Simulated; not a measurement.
**YIn3: response to strain**

Aim: deform YIn3 (zz strain of -1 %) and compute stress, forces and field gradients with LAPW, PAW and all-electron datasets made for the crystal.

Program: an electronic-structure code. Level of theory: DFT PBEsol, scalar-relativistic. These are calculated values, not measurements.

### Step 1. Starting point

The structure is cubic, space group Pm-3m (No. 221). Conventional cell: a = 4.600 Å, b = 4.600 Å, c = 4.600 Å, α = 90.00°, β = 90.00°, γ = 90.00°. Y (site symmetry m-3m) is surrounded by 12 In at 3.25 Å. In (site symmetry 4/mmm) has 4 Y at 3.25 Å and 8 In at 3.25 Å in its first shell of neighbours.

Coordinates:

```
Y In
1.0
     4.60000    0.00000    0.00000
     0.00000    4.60000    0.00000
     0.00000    0.00000    4.60000
Y In
1 3
Direct
  0.00000 0.00000 0.00000
  0.00000 0.50000 0.50000
  0.50000 0.00000 0.50000
  0.50000 0.50000 0.00000
```

Atoms are numbered in the order of the input: Y1, In2, In3, In4.

### Step 2. After the deformation

Space group Pm-3m before, P4/mmm after.

### Step 3. All-electron LAPW

input.yaml reads:

```yaml
crystal:
  lattice:
    - [4.6, 0.0, 0.0]
    - [0.0, 4.6, 0.0]
    - [0.0, 0.0, 4.554]
  atoms:
    - { symbol: "Y", position: [0.0, 0.0, 0.0] }
    - { symbol: In, position: [0.0, 0.5, 0.5] }
    - { symbol: In, position: [0.5, 0.0, 0.5] }
    - { symbol: In, position: [0.5, 0.5, 0.0] }
kpoints:
  mp_grid: { grid: [8, 8, 8] }
  band_path:
    path:
      - [0.0, 0.0, 0.0]
      - [0.0, 0.5, 0.0]
      - [0.5, 0.5, 0.0]
      - [0.0, 0.0, 0.0]
      - [0.0, 0.0, 0.5]
      - [0.0, 0.5, 0.5]
      - [0.5, 0.5, 0.5]
      - [0.0, 0.0, 0.5]
      - [0.0, 0.5, 0.0]
    npoints: 5
scf:
  occupations: { method: fermi_dirac, width: 0.08 }
hamiltonian:
  xc: pbesol
  pseudopotentials: { kind: all_electron, lapw: { basis_error: 0.001 } }
output:
  forces: true
  stress: true
  eigenvalues: true
```

On the command line:

```console
> dft run input.yaml --threads 1 --pin off --max-ram 4096MiB --backend cpu --events-out ev --progress --plain --runs-dir out
```

The program printed:

```text
LAPW: plane waves up to 6.894 Å⁻¹, error target 1.0e-3 eV per atom; small_component_spin mean_spin; Y in spheres of 1.618 Å, 21 of its electrons in bands, Dirac shells []; In in spheres of 1.618 Å, 21 of its electrons in bands, Dirac shells []
Engine: dft
Pseudopotentials: kind: all_electron
Pseudopotential: Y, LAPW, valence charge 21, Koelling and Harmon's equation, gaussian nucleus
Pseudopotential: In, LAPW, valence charge 21, Koelling and Harmon's equation, gaussian nucleus
Functional definition: PBEsol
  exchange = pbesol_x
  correlation = pbesol_c
Crystal: 4 atoms, lattice volume = 96.363 Å³
Basis set: ecut = 181.0681480889753 eV, 513 PW (Γ), exchange–correlation at level 2
Bands: 51, of which v1, the nominal top of the filled ones, is band 42 counted from 1 (41 counted from 0)
Symmetry: 16 space group operations
Space group: P4/mmm (ITA 123), of the structure as read, at distance tolerance 4.6e-5 Å
k-points: 75 of 512
Non-local potential: Y, projectors of the file, none
Non-local potential: In, projectors of the file, none
Initial density: superposition of atomic densities (chi_scale 0.1, normalization cell, long waves kept (reshape's long-wave potential 0.00 eV rms))
Initial wavefunctions: plane waves of lowest kinetic energy (no species holds an atomic orbital)
Functional: x = pbesol(κ = 0.804, μ = 0.12345679012345678), c = pbesol(β = 0.046)
iter 1 solved again at ethr=4.12e-4 eV; its pass at ethr=1.00e-1 eV (dr2=3.46e-1 eV) is discarded
SCF iter   1: F=—  HF=-571988.759910 eV  |F-HF|=—  |Δ(HF+E_count)|=         —  Δρ=1.17e-2  dr2=3.46e-1  ethr=4.12e-4  ⟨swp⟩=2.8  Hψ=24305  notcnv=0
preconditioner: auto → Kerker (q_TF=auto, 2.667 Å⁻¹)  [metal: Δε(μ)=0.013 eV  Ē_g=15.680 eV  σ=0.080 eV  W_gap=0.04  n_scr=26 (ndim 8)  ℏωp=26.2 eV  f_vac=0.000  D(μ)=1.52/eV (n_scr^D=6)]
SCF iter   2: F=—  HF=-571988.462183 eV  |F-HF|=—  |Δ(HF+E_count)|=   2.98e-1  Δρ=6.89e-3  dr2=1.01e-1  ethr=4.12e-4  ⟨swp⟩=2.1  Hψ=12246  notcnv=0
SCF iter   3: F=—  HF=-571988.427728 eV  |F-HF|=—  |Δ(HF+E_count)|=   3.45e-2  Δρ=4.96e-3  dr2=5.86e-2  ethr=1.20e-4  ⟨swp⟩=2.0  Hψ=11729  notcnv=0
SCF iter   4: F=—  HF=-571988.411954 eV  |F-HF|=—  |Δ(HF+E_count)|=         —  Δρ=2.19e-3  dr2=1.16e-2  ethr=6.97e-5  ⟨swp⟩=2.0  Hψ=11732  notcnv=0
the basis was enlarged: its passes take 124.2 KiB over the memory plan, 1 of 1 planned eigensolver slots
iter 5 solved again at ethr=7.02e-7 eV; its pass at ethr=1.38e-5 eV (dr2=5.90e-4 eV) is discarded
SCF iter   5: F=—  HF=-571988.408969 eV  |F-HF|=—  |Δ(HF+E_count)|=   2.99e-3  Δρ=4.88e-4  dr2=5.90e-4  ethr=7.02e-7  ⟨swp⟩=2.0  Hψ=19599  notcnv=0
SCF iter   6: F=—  HF=-571988.408726 eV  |F-HF|=—  |Δ(HF+E_count)|=   2.42e-4  Δρ=2.24e-4  dr2=7.34e-5  ethr=7.02e-7  ⟨swp⟩=2.1  Hψ=11738  notcnv=0
SCF iter   7: F=—  HF=-571988.408672 eV  |F-HF|=—  |Δ(HF+E_count)|=   5.42e-5  Δρ=1.21e-4  dr2=1.65e-5  ethr=8.74e-8  ⟨swp⟩=2.0  Hψ=11728  notcnv=0
SCF iter   8: F=—  HF=-571988.408678 eV  |F-HF|=—  |Δ(HF+E_count)|=   5.75e-6  Δρ=3.91e-5  dr2=5.02e-6  ethr=1.96e-8  ⟨swp⟩=2.3  Hψ=11747  notcnv=0
SCF iter   9: F=—  HF=-571988.408677 eV  |F-HF|=—  |Δ(HF+E_count)|=   1.27e-6  Δρ=1.51e-5  dr2=6.16e-7  ethr=5.98e-9  ⟨swp⟩=2.0  Hψ=11726  notcnv=0
SCF iter  10: F=—  HF=-571988.408676 eV  |F-HF|=—  |Δ(HF+E_count)|=   6.94e-8  Δρ=7.20e-6  dr2=1.08e-7  ethr=7.33e-10  ⟨swp⟩=2.0  Hψ=11726  notcnv=0
SCF iter  11: F=—  HF=-571988.408676 eV  |F-HF|=—  |Δ(HF+E_count)|=   9.55e-9  Δρ=3.24e-6  dr2=2.55e-8  ethr=1.28e-10  ⟨swp⟩=2.0  Hψ=11726  notcnv=0
SCF iter  12: F=-571988.408676 eV  HF=-571988.408676 eV  |F-HF|=1.16e-9  |Δ(HF+E_count)|=   5.67e-8  Δρ=1.12e-6  dr2=1.92e-9  ethr=3.03e-11  ⟨swp⟩=2.0  Hψ=11726  notcnv=0
SCF 1 converged in 12 iterations: F = -571988.408676 eV  dr2 = 1.92e-9
NSCF: frozen V_eff on 41 k-points
SCF converged after 12 iterations
Free energy (F): -571988.408676 eV
Harris-Foulkes:  -571988.408676 eV  (|F-HF|=1.16e-9)
Internal energy: -571988.377990 eV  (E = F + TS)
E sigma→0 (E₀):  -571988.393333 eV
Entropy (-TS):   -0.030687 eV (-7.672 meV/atom)
Fermi energy:    14.989530 eV
--- Per-component energies (eV) ---
  E_band       = -2914.307018
  E_kinetic    = 598630.017169
  E_xc         = -15772.205021
  E_electrostatic = -1154846.190137  (all electrons and nuclei)
  E_smearing   = -0.030687  (= −TS)
  E_closure    = 0.000000  (closes the sum)
  E_atoms      = -571972.566942  (free atoms, spherical and without spin; not in F)
  Σ components = -571988.408676   (vs F -571988.408676, Δ=0.00e0)
  Basis errors (estimates in eV, not in F): energy 1.8e-4 per atom: plane waves 1.6e-4 (8.1e-5 summed), levels above the bands 2.9e-33, relativity 1.6e-8, radial functions 2.3e-5, core shells 1.3e-6; eigenvalues (radial functions only) 1.4e-6; not estimated: angular momenta, meshes, grids; target (lapw.basis_error) 1.0e-3; muffin-tin radii Y 1.618 Å, In 1.618 Å
--- Forces (eV/Å), atoms counted from 1 ---
  atom   1  Y     -0.00000000     0.00000000     0.00000000
  atom   2  In     0.00000000     0.00000000     0.00000000
  atom   3  In    -0.00000000     0.00000000     0.00000000
  atom   4  In     0.00000000     0.00000000     0.00000000
  max |Σ_I F_I| component: 4.93e-31 eV/Å
--- Stress (GPa, compression-positive) ---
       -0.883629       0.000000       0.000000
        0.000000      -0.883629       0.000000
        0.000000       0.000000      -0.279984
  P = ⅓ Tr σ = -0.6824 GPa (-6.824 kbar)
--- Band table (eV; the first three rows and the last of 75) ---
  k-point 0: bands = ["-130.7425", "-130.7415", "-130.7386", "-130.7375", "-130.7375", "-100.2414", "-100.2329", "-100.2325", "-58.7841", "-58.7755", "-58.7755", "-58.7482", "-58.7482", "-58.7399", "-58.7397", "-58.7397", "-58.7395", "-27.6241", "-7.6886", "-7.6886", "-7.6817", "0.2325", "0.2332", "0.2332", "0.2442", "0.4257", "0.4352", "0.5891", "0.5891", "0.5891", "0.6912", "0.6953", "0.8496", "0.8767", "0.8825", "0.8825", "5.5790", "12.0730", "12.1901", "13.3472", "13.3472", "13.4565", "17.0388", "17.0756", "17.0756", "17.7533", "18.6126", "18.7028", "18.9370", "18.9370", "18.9739"]
  k-point 1: bands = ["-130.7425", "-130.7415", "-130.7386", "-130.7375", "-130.7375", "-100.2414", "-100.2329", "-100.2325", "-58.7840", "-58.7754", "-58.7754", "-58.7482", "-58.7482", "-58.7399", "-58.7397", "-58.7397", "-58.7395", "-27.6240", "-7.6890", "-7.6890", "-7.6884", "0.2496", "0.2504", "0.2547", "0.2547", "0.4409", "0.4414", "0.5838", "0.5922", "0.5922", "0.6828", "0.6918", "0.8378", "0.8559", "0.8559", "0.8767", "5.7087", "11.3285", "12.1720", "13.3803", "13.3803", "14.1090", "16.8030", "16.8030", "17.0461", "17.2917", "18.0931", "18.8736", "19.4278", "19.4278", "20.4059"]
  k-point 2: bands = ["-130.7425", "-130.7415", "-130.7386", "-130.7375", "-130.7375", "-100.2414", "-100.2329", "-100.2325", "-58.7839", "-58.7753", "-58.7753", "-58.7484", "-58.7484", "-58.7401", "-58.7397", "-58.7397", "-58.7395", "-27.6236", "-7.7045", "-7.6901", "-7.6901", "0.2634", "0.2992", "0.3168", "0.3168", "0.4555", "0.4841", "0.5702", "0.5988", "0.5988", "0.6460", "0.6927", "0.7826", "0.7826", "0.8048", "0.8768", "6.0928", "10.0252", "12.4716", "13.4456", "13.4456", "14.9900", "15.9022", "16.4760", "16.4760", "17.0640", "18.4011", "19.6910", "19.8780", "19.8780", "20.4590"]
  k-point 74: bands = ["-130.7425", "-130.7415", "-130.7386", "-130.7375", "-130.7375", "-100.2414", "-100.2327", "-100.2327", "-58.7863", "-58.7754", "-58.7719", "-58.7496", "-58.7496", "-58.7430", "-58.7388", "-58.7388", "-58.7369", "-27.6216", "-7.7129", "-7.7129", "-7.7097", "0.3560", "0.3600", "0.3600", "0.3684", "0.4350", "0.4488", "0.4488", "0.6163", "0.6259", "0.6259", "0.6456", "0.6480", "0.8439", "0.8439", "0.8481", "10.0004", "10.0004", "10.0183", "11.2031", "12.5633", "12.5633", "12.6044", "16.9341", "17.9610", "18.0149", "19.2987", "19.3609", "19.3609", "23.5678", "23.7152"]
```

Wall time 72 s (1 thread of Intel Xeon Platinum 8488C (Sapphire Rapids), shared host); peak memory 0.75 GiB.

This run gives: pressure -0.68 GPa; no gap.

### Step 4. Frozen-core PAW

input.yaml reads:

```yaml
crystal:
  lattice:
    - [4.6, 0.0, 0.0]
    - [0.0, 4.6, 0.0]
    - [0.0, 0.0, 4.554]
  atoms:
    - { symbol: "Y", position: [0.0, 0.0, 0.0] }
    - { symbol: In, position: [0.0, 0.5, 0.5] }
    - { symbol: In, position: [0.5, 0.0, 0.5] }
    - { symbol: In, position: [0.5, 0.5, 0.0] }
kpoints:
  mp_grid: { grid: [8, 8, 8] }
scf:
  occupations: { method: fermi_dirac, width: 0.08 }
hamiltonian:
  xc: pbesol
  pseudopotentials: { kind: paw }
output:
  forces: true
  stress: true
  eigenvalues: true
  efg: { contact_densities: true }
  write_density: true
  write_potential: true
  elf: true
  volumetric_format: npy
```

On the command line:

```console
> dft run input.yaml --threads 1 --pin off --max-ram 4096MiB --backend cpu --events-out ev --progress --plain --runs-dir out
```

The program printed:

```text
Y, In: output.efg is read without spin–orbit coupling, which moves field gradients at and beside such atoms by some per cent and up to a factor of two; PAW files take it under magnetization.noncollinear and magnetization.spin_orbit
Engine: dft
Pseudopotentials: kind: paw
Pseudopotential: Y, paw, valence charge 11, recommended cutoff 420 eV (normal)
Pseudopotential: In, paw, valence charge 13, recommended cutoff 420 eV (normal)
Functional definition: PBEsol
  exchange = pbesol_x
  correlation = pbesol_c
Crystal: 4 atoms, lattice volume = 96.363 Å³
Basis set: ecut = 420 eV, 1879 PW (Γ), exchange–correlation on 64×64×64 points (8 copies of the dense FFT grid, shifted against one another)
Bands: 30, of which v1, the nominal top of the filled ones, is band 25 counted from 1 (24 counted from 0)
Symmetry: 16 space group operations
Space group: P4/mmm (ITA 123), of the structure as read, at distance tolerance 4.6e-5 Å
k-points: 75 of 512
Non-local potential: Y, projectors of the file, l = 0: 3, l = 1: 2, l = 2: 2, l = 3: 1
Non-local potential: In, projectors of the file, l = 0: 2, l = 1: 2, l = 2: 2, l = 3: 2
PAW form: soft (Blöchl's): semilocal exchange-correlation on the pseudo side does not see the compensation charge
PAW frozen core: Y, regenerated for the run's functional, and the local potential with it (the file was generated under x = pbe(κ = 0.804, μ = 0.2195149727645171), c = pbe(β = 0.06672455060314922))
PAW frozen core: In, regenerated for the run's functional, and the local potential with it (the file was generated under x = pbe(κ = 0.804, μ = 0.2195149727645171), c = pbe(β = 0.06672455060314922))
PAW one-centre angular grid: Y, 590 points (default); XC on 64 Gauss nodes
PAW one-centre angular grid: In, 590 points (default); XC on 64 Gauss nodes
Initial density: superposition of atomic densities (neutral atoms: chi_scale 0, normalization atom), corrected by the library's trained network
Initial wavefunctions: pseudopotential atomic-orbital guess
Functional: x = pbesol(κ = 0.804, μ = 0.12345679012345678), c = pbesol(β = 0.046)
SCF iter   1: F=—  HF=-20373.295875 eV  |F-HF|=—  |Δ(HF+E_count)|=         —  Δρ=4.03e-3  dr2=2.56e-2  ethr=1.77e-3  ⟨swp⟩=6.1  Hψ=9110  notcnv=0
preconditioner: auto → Kerker (q_TF=auto, 2.446 Å⁻¹)  [metal: Δε(μ)=0.008 eV  Ē_g=14.805 eV  σ=0.080 eV  W_gap=0.03  n_scr=26 (ndim 8)  ℏωp=26.2 eV  f_vac=0.000  D(μ)=1.40/eV (n_scr^D=6)]
SCF iter   2: F=—  HF=-20373.290691 eV  |F-HF|=—  |Δ(HF+E_count)|=   5.18e-3  Δρ=2.05e-3  dr2=9.42e-3  ethr=5.13e-5  ⟨swp⟩=2.0  Hψ=4191  notcnv=0
SCF iter   3: F=—  HF=-20373.288017 eV  |F-HF|=—  |Δ(HF+E_count)|=   2.67e-3  Δρ=6.36e-4  dr2=1.22e-3  ethr=1.88e-5  ⟨swp⟩=2.1  Hψ=2802  notcnv=0
SCF iter   4: F=—  HF=-20373.287638 eV  |F-HF|=—  |Δ(HF+E_count)|=   3.79e-4  Δρ=1.10e-4  dr2=1.22e-5  ethr=2.43e-6  ⟨swp⟩=2.0  Hψ=2705  notcnv=0
SCF iter   5: F=—  HF=-20373.287640 eV  |F-HF|=—  |Δ(HF+E_count)|=   1.94e-6  Δρ=2.78e-5  dr2=9.41e-7  ethr=2.44e-8  ⟨swp⟩=2.9  Hψ=3907  notcnv=0
SCF iter   6: F=-20373.287640 eV  HF=-20373.287640 eV  |F-HF|=1.82e-10  |Δ(HF+E_count)|=   1.78e-8  Δρ=5.52e-6  dr2=3.54e-8  ethr=2.00e-10  ⟨swp⟩=9.6  Hψ=15757  notcnv=0
SCF 1 converged in 6 iterations: F = -20373.287640 eV  dr2 = 3.54e-8
SCF converged after 6 iterations
Free energy (F): -20373.287640 eV
Harris-Foulkes:  -20373.287640 eV  (|F-HF|=1.82e-10)
Internal energy: -20373.256946 eV  (E = F + TS)
E sigma→0 (E₀):  -20373.272293 eV
Entropy (-TS):   -0.030694 eV (-7.674 meV/atom)
Fermi energy:    11.810683 eV
--- Per-component energies (eV) ---
  E_band       = -106.975612
  E_kinetic    = 1036.683421
  E_local      = -3594.530521  (includes V_loc(G=0)·N_el)
  E_nonlocal   = 1153.342492
  E_hartree    = 1378.272143
  E_xc         = -815.969102
  E_vxc        = -502.683412  (∫ρ·V_xc dr)
  E_paw        = -15021.164744  (= ΣΔE_a)
  E_vpaw       = -956.328391  (= ΣTr[D̂ρ^β])
  E_aug_tail   = 0.000080  (compensation charges beyond the density's cutoff)
  E_ewald      = -4510.747196
  E_core_change = 0.856480  (= ΣΔE_core)
  E_smearing   = -0.030694  (= −TS)
  E_closure    = 0.000000  (closes the sum)
  Σ components = -20373.287640   (vs F -20373.287640, Δ=0.00e0)
--- Forces (eV/Å), atoms counted from 1 ---
  atom   1  Y      0.00000000    -0.00000000     0.00000000
  atom   2  In     0.00000000    -0.00000000     0.00000000
  atom   3  In     0.00000000     0.00000000     0.00000000
  atom   4  In     0.00000000    -0.00000000     0.00000000
  max |Σ_I F_I| component: 9.47e-29 eV/Å
--- Stress (GPa, compression-positive) ---
       -0.892456       0.000000       0.000000
        0.000000      -0.892456       0.000000
        0.000000       0.000000      -0.288914
  P = ⅓ Tr σ = -0.6913 GPa (-6.913 kbar)
--- PAW observables at the nuclei: V_zz in 10²¹ V/m², potentials from the cell's mean, atoms counted from 1 ---
  atom   1  Y  V_zz =    -0.372243   η = 0.0000   by run symmetry: allowed
            electrostatic potential = -5718.484293 V   contact ρ = 443143.709782 e/Å³
  atom   2  In V_zz =   +11.515421   η = 0.0202   by run symmetry: allowed
            electrostatic potential = -7941.784578 V   contact ρ = 1131393.102249 e/Å³
  atom   3  In V_zz =   +11.515421   η = 0.0202   by run symmetry: allowed
            electrostatic potential = -7941.784578 V   contact ρ = 1131393.102249 e/Å³
  atom   4  In V_zz =   +11.016809   η = 0.0000   by run symmetry: allowed
            electrostatic potential = -7941.774101 V   contact ρ = 1131392.468132 e/Å³
--- Band table (eV; the first three rows and the last of 75) ---
  k-point 0: bands = ["-30.8026", "-10.8684", "-10.8684", "-10.8615", "-2.9525", "-2.9501", "-2.9501", "-2.9390", "-2.7543", "-2.7448", "-2.5915", "-2.5914", "-2.5914", "-2.4939", "-2.4898", "-2.3303", "-2.3072", "-2.3015", "-2.3015", "2.4005", "8.8944", "9.0115", "10.1680", "10.1680", "10.2773", "13.8596", "13.8964", "13.8964", "14.5736", "15.4332"]
  k-point 1: bands = ["-30.8024", "-10.8688", "-10.8688", "-10.8682", "-2.9347", "-2.9336", "-2.9285", "-2.9285", "-2.7391", "-2.7386", "-2.5968", "-2.5883", "-2.5883", "-2.5024", "-2.4934", "-2.3421", "-2.3281", "-2.3281", "-2.3072", "2.5302", "8.1498", "8.9934", "10.2011", "10.2011", "10.9300", "13.6240", "13.6240", "13.8670", "14.1130", "14.9136"]
  k-point 2: bands = ["-30.8020", "-10.8843", "-10.8699", "-10.8699", "-2.9200", "-2.8859", "-2.8665", "-2.8665", "-2.7246", "-2.6959", "-2.6103", "-2.5818", "-2.5818", "-2.5391", "-2.4925", "-2.4013", "-2.4013", "-2.3751", "-2.3071", "2.9142", "6.8465", "9.2931", "10.2665", "10.2665", "11.8110", "12.7236", "13.2970", "13.2970", "13.8850", "15.2218"]
  k-point 74: bands = ["-30.8000", "-10.8927", "-10.8927", "-10.8895", "-2.8241", "-2.8239", "-2.8239", "-2.8156", "-2.7466", "-2.7328", "-2.7328", "-2.5686", "-2.5590", "-2.5590", "-2.5345", "-2.5322", "-2.3381", "-2.3381", "-2.3340", "6.8217", "6.8217", "6.8395", "8.0231", "9.3845", "9.3845", "9.4257", "13.7557", "14.7817", "14.8356", "16.1190"]
```

Wall time 12 s (1 thread of Intel Xeon Platinum 8488C (Sapphire Rapids), shared host); peak memory 0.58 GiB.

Result: pressure -0.69 GPa; no gap; Vzz Y1 -0.37 (η = 0.00), In2 11.52 (η = 0.02), In4 11.02 (η = 0.00) (10²¹ V/m²).

Density in a lattice plane of the grid's cell (edges 4.60 and 4.55 Å, at 0.000 of the third edge), which holds Y and In.

Ten even steps from ' ' (0.08 e/Å³) to '@' (11.95 e/Å³):
```
::::::::..                              ..::::::
::::::..                                  ..::::
......                                      ....
                                                
                                                
                                                
                    ..........                  
                  ..::======::..                
                ..::==##%%##==::..              
                ..--++%%@@%%++--..              
                ..::==##%%##==::..              
                  ..::======::..                
                    ..........                  
                                                
                                                
                                                
......                                      ....
::::::..                                  ..::::
::::::::..                              ..::::::
::::::::..                              ..::::::
```
Columns run along the first of these edges and rows up along the second, over one cell in 24 and 20 even steps from the bottom left corner. Atoms in the plane (fractional): Y at (0.00, 0.00), In at (0.50, 0.50).

ELF in the same plane.

Values, 12 rows by 12 columns:
```
0.75 0.84 0.73 0.16 0.12 0.27 0.32 0.27 0.12 0.16 0.73 0.84
0.81 0.73 0.34 0.12 0.26 0.37 0.38 0.37 0.26 0.12 0.34 0.73
0.24 0.17 0.12 0.25 0.34 0.28 0.26 0.28 0.34 0.25 0.12 0.17
0.09 0.12 0.26 0.34 0.28 0.26 0.23 0.26 0.28 0.34 0.26 0.12
0.21 0.27 0.37 0.29 0.27 0.10 0.03 0.10 0.27 0.29 0.37 0.27
0.28 0.33 0.38 0.27 0.24 0.03 0.00 0.03 0.24 0.27 0.38 0.33
0.21 0.27 0.37 0.29 0.27 0.10 0.03 0.10 0.27 0.29 0.37 0.27
0.09 0.12 0.26 0.34 0.28 0.26 0.23 0.26 0.28 0.34 0.26 0.12
0.24 0.17 0.12 0.25 0.34 0.28 0.26 0.28 0.34 0.25 0.12 0.17
0.81 0.73 0.34 0.12 0.26 0.37 0.38 0.37 0.26 0.12 0.34 0.73
0.75 0.84 0.73 0.16 0.12 0.27 0.32 0.27 0.12 0.16 0.73 0.84
0.34 0.76 0.80 0.22 0.09 0.21 0.27 0.21 0.09 0.22 0.80 0.76
```
Columns run along the first of these edges and rows up along the second, over one cell in 12 and 12 even steps from the bottom left corner. Atoms in the plane (fractional): Y at (0.00, 0.00), In at (0.50, 0.50).

Both are smooth fields of the valence electrons: close to the nuclei they are not physical.

[end of part 1 of 2]
